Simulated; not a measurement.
# Y2Ge3F: what a guessed cell relaxes into

Aim: relax a trial structure of Y2Ge3F and see where it ends.

Program: an electronic-structure code. Level of theory: DFT PBE, scalar-relativistic, plane waves, PAW. These are calculated values, not measurements.

### 1 The structure to begin with

The structure is tetragonal, space group P-4m2 (No. 115). The conventional cell has a = 3.733 Å, b = 3.733 Å, c = 8.224 Å, α = 90.00°, β = 90.00°, γ = 90.00°. Y (site symmetry 2mm) is surrounded by 7 Ge at 2.81 to 2.95 Å and 2 F at 2.85 Å. Ge (site symmetry -4m2) is surrounded by 4 F at 2.64 Å and 4 Y at 2.85 Å. Around Ge (site symmetry 2mm) lie 5 Y at 2.81 to 2.95 Å. Around F (site symmetry -4m2) lie 4 Ge at 2.64 Å and 4 Y at 2.85 Å.

Coordinates:

```
CELL_PARAMETERS angstrom
3.73316 0.00000 0.00000
0.00000 3.73316 0.00000
0.00000 0.00000 8.22422
ATOMIC_POSITIONS crystal
Y 0.00000 0.50000 0.73761
Y 0.50000 0.00000 0.26239
Ge 0.50000 0.50000 0.00000
Ge 0.00000 0.50000 0.37863
Ge 0.50000 0.00000 0.62137
F 0.00000 0.00000 0.00000
```

Recipe of the guess: species swapped into a database cell of Zr2CuSb3 (P-4m2, No. 115), with Y on the Zr sites, F on the Cu sites and Ge on the Sb sites. Its size is a rough estimate.

### 2 Probe: one point on a coarse mesh

input.yaml

```yaml
crystal:
  lattice:
    - [3.73315825, 0.0, 0.0]
    - [0.0, 3.73315825, 0.0]
    - [0.0, 0.0, 8.22422414]
  atoms:
    - { symbol: "Y", position: [0.0, 0.5, 0.73761201] }
    - { symbol: "Y", position: [0.5, 0.0, 0.26238799] }
    - { symbol: Ge, position: [0.5, 0.5, 0.0] }
    - { symbol: Ge, position: [0.0, 0.5, 0.37862599] }
    - { symbol: Ge, position: [0.5, 0.0, 0.62137401] }
    - { symbol: F, position: [0.0, 0.0, 0.0] }
basis:
  ecutwfc: 420
kpoints:
  mp_grid: { grid: [6, 6, 2] }
hamiltonian:
  xc: pbe
scf:
  occupations: { method: gaussian, width: 0.1 }
  lower_state_search: "off"
output:
  forces: true
  stress: true
  eigenvalues: true
```

Launch:

```console
> dft run input.yaml --threads 1 --pin off --max-ram 2560MiB --backend cpu --events-out ev --progress --plain --runs-dir out
```

What it wrote (excerpt; [...] marks lines left out):

```text
Warning: RAYON_NUM_THREADS=1 ignored (pool sized by the plan → 1); use --threads N
[...]
Pseudopotentials: kind: paw
Pseudopotential: Y, paw, valence charge 11, recommended cutoff 420 eV (normal), Y.paw
Pseudopotential: Ge, paw, valence charge 14, recommended cutoff 420 eV (normal), Ge.paw
Pseudopotential: F, paw, valence charge 7, recommended cutoff 420 eV (normal), F.paw
Functional definition: PBE
[...]
Crystal: 6 atoms, lattice volume = 114.617 Å³
Basis set: ecut = 420 eV, 2235 PW (Γ), exchange–correlation on 50×50×120 points (8 copies of the dense FFT grid, shifted against one another)
Bands: 43, of which v1, the nominal top of the filled ones, is band 36 counted from 1 (35 counted from 0)
Symmetry: 8 space group operations
[...]
SCF converged after 7 iterations
Free energy (F): -21390.881683 eV
[...]
E sigma→0 (E₀):  -21390.868669 eV
Entropy (-TS):   -0.026029 eV (-4.338 meV/atom)
Fermi energy:    11.073829 eV
[...]
--- Forces (eV/Å), atoms counted from 1 ---
  atom   1  Y     -0.00000000     0.00000000     0.18856185
  atom   2  Y     -0.00000000     0.00000000    -0.18856185
  atom   3  Ge    -0.00000000     0.00000000     0.00000000
  atom   4  Ge     0.00000000     0.00000000     0.66309491
  atom   5  Ge     0.00000000     0.00000000    -0.66309491
  atom   6  F      0.00000000     0.00000000     0.00000000
[...]
--- Stress (GPa, compression-positive) ---
       13.095268       0.000000      -0.000000
        0.000000      13.095268       0.000000
       -0.000000       0.000000       5.899591
  P = ⅓ Tr σ = 10.6967 GPa (106.967 kbar)
--- Band table (eV; the first three rows and the last of 20) ---
[...]
```

Run time: 3.7 s. Hardware: 1 thread of Intel Xeon 6975P-C (Granite Rapids), shared host; peak memory 0.39 GiB.

Read-out: pressure 10.7 GPa, largest force 0.66 eV/Å, gap on this mesh none (metal). A guess like this is first relaxed loosely on the coarse mesh.

(Continued in part 2 of 3.)
